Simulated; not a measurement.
# LiRh under changes of volume

One of the cells (13.179 Å³/atom); the others are scaled copies at fixed shape and fractional positions:

```
Rh Li
1.0
     2.65230    0.00000    0.00000
    -1.32615    2.29696    0.00000
     0.00000    0.00000    4.32660
Rh Li
1 1
Direct
  0.66667 0.33333 0.00000
  0.00000 0.00000 0.50000
```

The cell comes from a database or a generator and needn't be the stable form of this composition.

```yaml
Program: an electronic-structure code
Functional: r2SCAN
Dispersion: D4
Potentials_or_basis: built-in PAW
Cutoff: "500 eV (not typed: the program's choice for these potentials)"
k_mesh: 11 × 11 × 6
Occupations: fermi-dirac, width 0.05 eV
Spin: no spin polarisation
```

| volume (Å³/atom) | energy over the lowest point (meV/atom) | pressure (GPa) |
| --- | --- | --- |
| 12.389 | 10.24 | 6.3 |
| 12.652 | 2.65 | 3.1 |
| 12.916 | 0.00 | 0.3 |
| 13.179 | 1.75 | -2.2 |
| 13.443 | 7.40 | -4.5 |
| 13.707 | ? | ? |
| 13.970 | 28.75 | -8.2 |

**Question.** What does the run at 13.707 Å³/atom give?

**Answer.** Energy over the lowest point 16.54 meV/atom; pressure -6.4 GPa.

Worked out: A Birch-Murnaghan fit of order 3 (a polynomial in V^(-2/3)) to the other rows has its minimum at 12.94 Å³/atom with B0 = V·E''(V) = 130 GPa and B' = 4.8 at fixed shape and positions, which overstates the stiffness. It gives 16.56 meV/atom at 13.707 Å³/atom, against the run's 16.54, and -dE/dV = -6.5 GPa, against -6.4.

Energies are extrapolated to zero smearing.

Caveats: pairwise dispersion overbinds metals, which lowers pressure and volume; the PAW data sets come from PBE, with cores solved anew for the run's functional, which leaves a small shift of forces and pressure.

Cost: 7 timed runs behind this (r2SCAN+D4 single point; inputs of 2 atoms) needed 2.9 to 4 s of wall time each (median 3.8 s), on 2 threads of Arm Neoverse V1. Launch command: `dft run input.yaml --threads 2 --pin off --max-ram 5120MiB --backend cpu --events-out ev --progress --plain --runs-dir out`. The hosts were shared, so the times are rough. The program was a development build.
